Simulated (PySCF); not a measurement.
# Arsine (AsH₃): geometry, NMR shifts, spin-spin couplings and electronic excitations

Wanted: the NMR shifts, spin-spin couplings and electronic excitations of Arsine (AsH₃) (`[AsH3]`), by calculation.

Programs: PySCF 2.14.0, with density-fitted response routines of our own. Each step states its level of theory. These are calculated values for one molecule in the gas phase, unless marked as measured. Atoms are numbered from 0 throughout.

1 further run of the same task is left out (it didn't finish).

## Step 1: Starting geometry

4 atoms, charge 0, multiplicity 1; geometry from: GFN2-xTB.

Bonds of the start (Å): As0–H1 1.50, As0–H2 1.50, As0–H3 1.50.

## Step 2: Relaxing the molecule at PBE0-D3(BJ)/def2-SVP

The job: settings as JSON, then the geometry in Å.

```
{"job": {"xc": "PBE0", "basis": "def2-SVP", "d3": "d3bj", "grid": 1, "kind": "geom"}, "charge": 0, "multiplicity": 1}
As     0.011180    -0.011350     0.644990
H     -0.721350    -0.966090    -0.243870
H     -0.477260     1.120820    -0.203680
H      1.207900    -0.133830    -0.243150
```

**Question.** This job is followed by: GIAO PBE0/pcSseg-1 NMR shielding, non-relativistic, gas phase; B3LYP/pcJ-1 As:pcSseg-1 indirect spin-spin coupling, non-relativistic, gas phase; TDDFT CAM-B3LYP/def2-SVPD, vertical, gas phase, core orbitals frozen in the response; GIAO KT2/pcSseg-2 NMR shielding, non-relativistic, gas phase. Predict these results of the whole session: point group; rotational constants (main isotopes); 1H shifts against TMS (PBE0/pcSseg-1, means over atoms taken as alike); shieldings of As (PBE0/pcSseg-1); largest coupling of the table (B3LYP/pcSseg-1+pcJ-1); lowest singlet (CAM-B3LYP/def2-SVPD); brightest single state of those computed; lowest triplet; vertical ionisation energy (ΔSCF); range of the shielding of As0.

As calculated:

| quantity | value |
| --- | --- |
| point group | C3v |
| rotational constants (main isotopes) | 111.78, 111.77, 104.16 GHz |
| 1H shifts against TMS (PBE0/pcSseg-1, means over atoms taken as alike) | 2.36 ppm |
| shieldings of As (PBE0/pcSseg-1) | As0 1910.4 ppm |
| largest coupling of the table (B3LYP/pcSseg-1+pcJ-1) | 2J(H,H) H1–H2, -13.1 Hz |
| lowest singlet (CAM-B3LYP/def2-SVPD) | 6.89 eV (180 nm), f = 0.148 |
| brightest single state of those computed | state 10, 10.10 eV, f = 0.498 |
| lowest triplet | 5.87 eV |
| vertical ionisation energy (ΔSCF) | 10.49 eV |
| range of the shielding of As0 | 1910 to 1927 ppm |

In words: The optimisation took 3 steps and gained 0.041 eV; among the close pairs (by a distance rule), As0–H3 changed most, from 1.495 to 1.525 Å. No frequency check was run at this level, so the end point may be a saddle. At PBE0/pcSseg-1: The widest tensor belongs to As0: span 128 ppm, with a paramagnetic part of -966 ppm. In the run at B3LYP/pcSseg-1+pcJ-1, the largest coupling of the table is H1–H2 (mean over like pairs), -13.1 Hz, of which the Fermi-contact term gives -12.5 Hz. The lowest singlet, at 6.89 eV, is HOMO→LUMO 0.99 and is bright; of the 10 states computed, the strongest absorption comes from state 10 at 10.10 eV (the last computed, so partners may be missing). The lowest triplet lies 1.02 eV below the lowest singlet (triplets in Tamm-Dancoff, singlets in full TDDFT). At CAM-B3LYP/def2-SVPD, the highest states lie near or above the ionisation energy, where they hang on the basis. The orbital energy would give 9.10 eV for ionisation, ΔSCF gives 10.49 eV. The dipole moment, 0.30 D, compares with 0.20 D measured. The polarisability is 6 % below the measured 5.47 Å³. In ppm, As0 moves most: its shielding spreads over 17 ppm, from 1910 (PBE0/pcSseg-1) to 1927 (KT2/pcSseg-2). Spin-orbit coupling is left out, which matters for shieldings and couplings at and beside the heavy atoms.

**Sources of the measured values.**

NIST CCCBDB Release 22 (SRD 101), experimental dipoles reports, for the gas: dipole moment 0.2 D.

NIST CCCBDB Release 22 (SRD 101), experimental polarizabilities reports, for the gas: polarisability 5.468 Å³.

Run times: 5 timed runs behind this (inputs of 4 atoms) needed 1.7 to 3.8 s of wall time each (median 2.5 s), on one thread (processor not recorded). Of these: PBE0/pcSseg-1 NMR shielding, 1.7 s; PBE0-D3(BJ)/def2-SVP geometry optimisation, 2.5 s; TDDFT CAM-B3LYP/def2-SVPD, 2.9 s; KT2/pcSseg-2 NMR shielding, 3.8 s. The times give a sense of scale, and aren't a controlled comparison.
